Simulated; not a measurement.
# ClFH10O3Si4: search for a transition state, part 3 of 4

Gaussian basis; PBE0-D4. Earlier steps stand in the parts before.

### Step 7. Relaxing after a step of 0.30 Å one way along the mode

File downa/in.yaml:

```yaml
crystal:
  periodic: [false, false, false]
  atoms:
    - {symbol: Si, position_ang: [0.223290, 0.038624, 0.258597]}
    - {symbol: O, position_ang: [0.645834, -0.984374, -1.229765]}
    - {symbol: Si, position_ang: [2.131361, -1.833578, -1.556206]}
    - {symbol: O, position_ang: [0.612878, 1.627610, 0.257727]}
    - {symbol: Si, position_ang: [-0.161625, 3.020843, -0.164866]}
    - {symbol: O, position_ang: [-0.451197, -0.697140, 1.554866]}
    - {symbol: Si, position_ang: [-1.992467, -0.979973, 2.069000]}
    - {symbol: F, position_ang: [1.759860, -0.458154, 0.627848]}
    - {symbol: H, position_ang: [-0.052560, -1.017012, -1.864243]}
    - {symbol: Cl, position_ang: [-1.635879, 0.315029, -0.769608]}
    - {symbol: H, position_ang: [2.309498, -2.878634, -0.537361]}
    - {symbol: H, position_ang: [1.798509, -2.414833, -2.882988]}
    - {symbol: H, position_ang: [3.221995, -0.852915, -1.654938]}
    - {symbol: H, position_ang: [-1.487488, 3.130363, 0.488620]}
    - {symbol: H, position_ang: [-0.312661, 3.103461, -1.640412]}
    - {symbol: H, position_ang: [0.710022, 4.128788, 0.297301]}
    - {symbol: H, position_ang: [-2.798520, 0.264089, 2.092255]}
    - {symbol: H, position_ang: [-1.871522, -1.516074, 3.446985]}
    - {symbol: H, position_ang: [-2.648929, -1.996320, 1.207291]}
basis:
  gaussian: {orbitals: def2-TZVP}
hamiltonian: {xc: pbe0, dispersion: d4}
relax: {f_tol: 0.005, max_steps: 200}
```

Launch:

```
dft run in.yaml --threads 4 --pin off --events-out ev --progress --plain --max-ram 46080MiB --backend cuda --devices 0, --max-vram 37GiB
```

Standard output:

```text
Functional definition: PBE0
  name "PBE0"
  cite "Adamo & Barone, J. Chem. Phys. 110, 6158 (1999) doi:10.1063/1.478522"
  cite "Perdew, Burke & Ernzerhof, Phys. Rev. Lett. 77, 3865 (1996) doi:10.1103/PhysRevLett.77.3865"
  parent pbe
  parameter a = 0.25
  parameter kappa = 0.804
  parameter beta = 0.06672455060314922
  exchange = (1 - a)*pbe_x(kappa = kappa, mu = beta*pi^2/3) + a*exact_x
  correlation = pbe_c(beta = beta)
2389 factors; their error is unknown
mean field evaluation 1: about -53029.1695 eV, gradient 8.8e1 eV
mean field evaluation 2: about -53008.2291 eV, gradient 1.4e2 eV
mean field evaluation 4: about -53040.8869 eV, gradient 7.4e0 eV
mean field evaluation 8: about -53040.9659 eV, gradient 7.7e-2 eV
mean field evaluation 16: about -53041.1596 eV, gradient 7.7e-5 eV
mean field -53041.15957234 eV, -1949.2266616944 hartree, gradient 7.7e-5 eV, S^2 0.000000; 0 other end points of the search recorded, 0 dependent functions left out
the calculation of the forces begins
reference -53041.15962368 eV, -1949.2266635811 hartree; 58, 58 occupied and 311, 311 virtual orbitals, 2389 factors
relax step   1: F+E_penalty+E_count = -53041.73696366 eV  Δ(F+E_penalty+E_count) = +0.000e0 eV  max|allowed force component| = 1.055e0 eV/Å  Δτ_max = 0.0000 Å  (28 SCF iters, accepted)
these checks for a lower state are left out or cut short: starts, cluster_reference, orbital_swaps, neighbouring_geometries, increment
2389 factors; their error is unknown
mean field -53041.23457896 eV, -1949.2294181366 hartree, gradient 9.6e-6 eV, S^2 0.000000; 0 other end points of the search recorded, 0 dependent functions left out
the calculation of the forces begins
reference -53041.23463021 eV, -1949.2294200199 hartree; 58, 58 occupied and 311, 311 virtual orbitals, 2389 factors
relax step   2: F+E_penalty+E_count = -53041.81100043 eV  Δ(F+E_penalty+E_count) = -7.404e-2 eV  max|allowed force component| = 6.905e-1 eV/Å  Δτ_max = 0.0899 Å  (33 SCF iters, accepted)
these checks for a lower state are left out or cut short: starts, cluster_reference, orbital_swaps, neighbouring_geometries, increment
2389 factors; their error is unknown
mean field -53041.26569937 eV, -1949.2305617906 hartree, gradient 8.9e-6 eV, S^2 0.000000; 0 other end points of the search recorded, 0 dependent functions left out
the calculation of the forces begins
reference -53041.26575050 eV, -1949.2305636697 hartree; 58, 58 occupied and 311, 311 virtual orbitals, 2389 factors
relax step   3: F+E_penalty+E_count = -53041.84179941 eV  Δ(F+E_penalty+E_count) = -3.080e-2 eV  max|allowed force component| = 3.767e-1 eV/Å  Δτ_max = 0.0481 Å  (32 SCF iters, accepted)
these checks for a lower state are left out or cut short: starts, cluster_reference, orbital_swaps, neighbouring_geometries, increment
2389 factors; their error is unknown
mean field evaluation 32: about -53040.9231 eV, gradient 7.5e0 eV
mean field -53041.26671526 eV, -1949.2305991240 hartree, gradient 1.7e-5 eV, S^2 0.000000; 0 other end points of the search recorded, 0 dependent functions left out
the calculation of the forces begins
reference -53041.26676630 eV, -1949.2306009995 hartree; 58, 58 occupied and 311, 311 virtual orbitals, 2389 factors
relax step   4: F+E_penalty+E_count = -53041.84183255 eV  Δ(F+E_penalty+E_count) = -3.314e-5 eV  max|allowed force component| = 4.451e-1 eV/Å  Δτ_max = 0.0803 Å  (31 SCF iters, accepted)
these checks for a lower state are left out or cut short: starts, cluster_reference, orbital_swaps, neighbouring_geometries, increment
2389 factors; their error is unknown
mean field -53041.28393343 eV, -1949.2312318802 hartree, gradient 9.8e-6 eV, S^2 0.000000; 0 other end points of the search recorded, 0 dependent functions left out
the calculation of the forces begins
reference -53041.28398468 eV, -1949.2312337633 hartree; 58, 58 occupied and 311, 311 virtual orbitals, 2389 factors
relax step   5: F+E_penalty+E_count = -53041.85669346 eV  Δ(F+E_penalty+E_count) = -1.486e-2 eV  max|allowed force component| = 2.871e-1 eV/Å  Δτ_max = 0.0684 Å  (32 SCF iters, accepted)
these checks for a lower state are left out or cut short: starts, cluster_reference, orbital_swaps, neighbouring_geometries, increment
2389 factors; their error is unknown
mean field -53041.28591700 eV, -1949.2313047748 hartree, gradient 8.9e-6 eV, S^2 0.000000; 0 other end points of the search recorded, 0 dependent functions left out
the calculation of the forces begins
reference -53041.28596835 eV, -1949.2313066619 hartree; 58, 58 occupied and 311, 311 virtual orbitals, 2389 factors
relax step   6: F+E_penalty+E_count = -53041.85881156 eV  Δ(F+E_penalty+E_count) = -2.118e-3 eV  max|allowed force component| = 3.593e-1 eV/Å  Δτ_max = 0.0376 Å  (32 SCF iters, accepted)
these checks for a lower state are left out or cut short: starts, cluster_reference, orbital_swaps, neighbouring_geometries, increment
2389 factors; their error is unknown
mean field -53041.28975745 eV, -1949.2314459089 hartree, gradient 8.8e-6 eV, S^2 0.000000; 0 other end points of the search recorded, 0 dependent functions left out
the calculation of the forces begins
reference -53041.28980862 eV, -1949.2314477893 hartree; 58, 58 occupied and 311, 311 virtual orbitals, 2389 factors
relax step   7: F+E_penalty+E_count = -53041.86458099 eV  Δ(F+E_penalty+E_count) = -5.769e-3 eV  max|allowed force component| = 9.657e-2 eV/Å  Δτ_max = 0.0284 Å  (32 SCF iters, accepted)
these checks for a lower state are left out or cut short: starts, cluster_reference, orbital_swaps, neighbouring_geometries, increment
2389 factors; their error is unknown
mean field evaluation 64: about -53041.2903 eV, gradient 2.5e-3 eV
mean field -53041.29031396 eV, -1949.2314663603 hartree, gradient 8.8e-6 eV, S^2 0.000000; 0 other end points of the search recorded, 0 dependent functions left out
the calculation of the forces begins
reference -53041.29036514 eV, -1949.2314682409 hartree; 58, 58 occupied and 311, 311 virtual orbitals, 2389 factors
relax step   8: F+E_penalty+E_count = -53041.86517582 eV  Δ(F+E_penalty+E_count) = -5.948e-4 eV  max|allowed force component| = 2.081e-2 eV/Å  Δτ_max = 0.0080 Å  (33 SCF iters, accepted)
these checks for a lower state are left out or cut short: starts, cluster_reference, orbital_swaps, neighbouring_geometries, increment
2389 factors; their error is unknown
mean field -53041.29003258 eV, -1949.2314560197 hartree, gradient 8.8e-6 eV, S^2 0.000000; 0 other end points of the search recorded, 0 dependent functions left out
the calculation of the forces begins
reference -53041.29008371 eV, -1949.2314578987 hartree; 58, 58 occupied and 311, 311 virtual orbitals, 2389 factors
relax step   9: F+E_penalty+E_count = -53041.86554595 eV  Δ(F+E_penalty+E_count) = -3.701e-4 eV  max|allowed force component| = 1.270e-2 eV/Å  Δτ_max = 0.0161 Å  (33 SCF iters, accepted)
these checks for a lower state are left out or cut short: starts, cluster_reference, orbital_swaps, neighbouring_geometries, increment
2389 factors; their error is unknown
mean field -53041.28971959 eV, -1949.2314445174 hartree, gradient 1.2e-5 eV, S^2 0.000000; 0 other end points of the search recorded, 0 dependent functions left out
the calculation of the forces begins
reference -53041.28977070 eV, -1949.2314463957 hartree; 58, 58 occupied and 311, 311 virtual orbitals, 2389 factors
relax step  10: F+E_penalty+E_count = -53041.86559016 eV  Δ(F+E_penalty+E_count) = -4.421e-5 eV  max|allowed force component| = 6.470e-3 eV/Å  Δτ_max = 0.0083 Å  (25 SCF iters, accepted)
these checks for a lower state are left out or cut short: starts, cluster_reference, orbital_swaps, neighbouring_geometries, increment
2389 factors; their error is unknown
mean field -53041.28967839 eV, -1949.2314430032 hartree, gradient 2.5e-5 eV, S^2 0.000000; 0 other end points of the search recorded, 0 dependent functions left out
the calculation of the forces begins
reference -53041.28972949 eV, -1949.2314448812 hartree; 58, 58 occupied and 311, 311 virtual orbitals, 2389 factors
relax step  11: F+E_penalty+E_count = -53041.86560082 eV  Δ(F+E_penalty+E_count) = -1.066e-5 eV  max|allowed force component| = 5.242e-3 eV/Å  Δτ_max = 0.0025 Å  (25 SCF iters, accepted)
these checks for a lower state are left out or cut short: starts, cluster_reference, orbital_swaps, neighbouring_geometries, increment
2389 factors; their error is unknown
mean field -53041.28968202 eV, -1949.2314431369 hartree, gradient 7.7e-6 eV, S^2 0.000000; 0 other end points of the search recorded, 0 dependent functions left out
the calculation of the forces begins
reference -53041.28973312 eV, -1949.2314450147 hartree; 58, 58 occupied and 311, 311 virtual orbitals, 2389 factors
relax step  12: F+E_penalty+E_count = -53041.86561606 eV  Δ(F+E_penalty+E_count) = -1.524e-5 eV  max|allowed force component| = 6.042e-3 eV/Å  Δτ_max = 0.0032 Å  (25 SCF iters, accepted)
these checks for a lower state are left out or cut short: starts, cluster_reference, orbital_swaps, neighbouring_geometries, increment
2389 factors; their error is unknown
mean field evaluation 96: about -53041.2896 eV, gradient 2.5e-3 eV
mean field -53041.28964348 eV, -1949.2314417204 hartree, gradient 8.9e-6 eV, S^2 0.000000; 0 other end points of the search recorded, 0 dependent functions left out
the calculation of the forces begins
reference -53041.28969455 eV, -1949.2314435971 hartree; 58, 58 occupied and 311, 311 virtual orbitals, 2389 factors
relax step  13: F+E_penalty+E_count = -53041.86565871 eV  Δ(F+E_penalty+E_count) = -4.265e-5 eV  max|allowed force component| = 1.773e-2 eV/Å  Δτ_max = 0.0151 Å  (33 SCF iters, accepted)
these checks for a lower state are left out or cut short: starts, cluster_reference, orbital_swaps, neighbouring_geometries, increment
2389 factors; their error is unknown
mean field -53041.28958221 eV, -1949.2314394687 hartree, gradient 9.0e-6 eV, S^2 0.000000; 0 other end points of the search recorded, 0 dependent functions left out
the calculation of the forces begins
reference -53041.28963325 eV, -1949.2314413446 hartree; 58, 58 occupied and 311, 311 virtual orbitals, 2389 factors
relax step  14: F+E_penalty+E_count = -53041.86567828 eV  Δ(F+E_penalty+E_count) = -1.957e-5 eV  max|allowed force component| = 1.240e-2 eV/Å  Δτ_max = 0.0098 Å  (34 SCF iters, accepted)
these checks for a lower state are left out or cut short: starts, cluster_reference, orbital_swaps, neighbouring_geometries, increment
2389 factors; their error is unknown
mean field -53041.28953798 eV, -1949.2314378434 hartree, gradient 1.2e-5 eV, S^2 0.000000; 0 other end points of the search recorded, 0 dependent functions left out
the calculation of the forces begins
reference -53041.28958901 eV, -1949.2314397189 hartree; 58, 58 occupied and 311, 311 virtual orbitals, 2389 factors
relax step  15: F+E_penalty+E_count = -53041.86569359 eV  Δ(F+E_penalty+E_count) = -1.531e-5 eV  max|allowed force component| = 4.996e-3 eV/Å  Δτ_max = 0.0041 Å  (26 SCF iters, accepted)
2389 factors; their error is unknown
mean field evaluation 128: about -53041.2895 eV, gradient 3.3e-4 eV
mean field -53041.28953798 eV, -1949.2314378434 hartree, gradient 1.3e-5 eV, S^2 0.000000; 1 other end points of the search recorded, 0 dependent functions left out
the calculation of the forces begins
reference -53041.28958901 eV, -1949.2314397189 hartree; 58, 58 occupied and 311, 311 virtual orbitals, 2389 factors
Total energy: -53041.86574463 eV, -1949.2526130471 hartree
Atom 0 at     0.269997     0.002652     0.225230 Å, force    -0.004996     0.002245    -0.000355 eV/Å
Atom 1 at     0.643211    -0.990147    -1.252122 Å, force    -0.000466    -0.001806    -0.003627 eV/Å
Atom 2 at     2.132177    -1.823734    -1.527549 Å, force     0.001793    -0.000094     0.001095 eV/Å
Atom 3 at     0.573861     1.586273     0.194111 Å, force    -0.000340     0.002134    -0.002161 eV/Å
Atom 4 at    -0.174677     3.014924    -0.144079 Å, force    -0.000433    -0.002984     0.000176 eV/Å
Atom 5 at    -0.471192    -0.705980     1.470071 Å, force    -0.002060    -0.001934     0.000326 eV/Å
Atom 6 at    -1.986068    -0.957903     2.067871 Å, force     0.001376     0.001202    -0.002202 eV/Å
Atom 7 at     1.795375    -0.465827     0.632939 Å, force     0.003012    -0.000951     0.000691 eV/Å
Atom 8 at    -0.117904    -0.982571    -1.861581 Å, force    -0.000564     0.001448     0.002183 eV/Å
Atom 9 at    -1.690201     0.237310    -0.958786 Å, force     0.000990     0.000111     0.000975 eV/Å
Atom 10 at     2.304521    -2.857317    -0.495151 Å, force     0.000191     0.001160     0.000455 eV/Å
Atom 11 at     1.864685    -2.438580    -2.849877 Å, force    -0.000751    -0.000101    -0.000685 eV/Å
Atom 12 at     3.224670    -0.842854    -1.618024 Å, force    -0.000544    -0.000076     0.001344 eV/Å
Atom 13 at    -1.475445     3.118595     0.559366 Å, force     0.001063     0.000079    -0.000034 eV/Å
Atom 14 at    -0.366153     3.169864    -1.606412 Å, force     0.000517     0.000125     0.000386 eV/Å
Atom 15 at     0.737549     4.078372     0.344462 Å, force     0.000118     0.000071     0.000260 eV/Å
Atom 16 at    -2.757307     0.306795     2.124982 Å, force     0.000612    -0.000448     0.000447 eV/Å
Atom 17 at    -1.799168    -1.485325     3.442147 Å, force     0.000130     0.000039     0.000289 eV/Å
Atom 18 at    -2.707530    -1.964748     1.252505 Å, force     0.000351    -0.000220     0.000438 eV/Å
Dipole moment:     0.377873    -0.484367    -0.559882 e Å
```

Run time: 37 s. Hardware: 1 × a share of an NVIDIA H100 with 4 threads of AMD EPYC 7R13, shared host.

Step by step:

```csv
step,energy from step 1 (eV),largest force component (eV/Å)
1,0.0000,1.0551
2,-0.0740,0.6905
3,-0.1048,0.3767
4,-0.1049,0.4451
5,-0.1197,0.2871
6,-0.1218,0.3593
7,-0.1276,0.0966
8,-0.1282,0.0208
9,-0.1286,0.0127
10,-0.1286,0.0065
11,-0.1286,0.0052
12,-0.1287,0.0060
13,-0.1287,0.0177
14,-0.1287,0.0124
15,-0.1287,0.0050
```

Distances of close pairs at the start and the end, largest changes first:

```csv
bond,before (Å),after (Å),change (Å)
Si1–Cl10,2.142,2.302,+0.160
Si1–O2,1.855,1.819,-0.036
O2–H9,0.944,0.975,+0.031
Si1–O4,1.636,1.613,-0.023
Si1–O6,1.636,1.613,-0.023
O2–Si3,1.742,1.729,-0.013
Si1–F8,1.657,1.647,-0.010
Si3–H12,1.486,1.483,-0.004
```

(Part 3 of 4 ends here.)
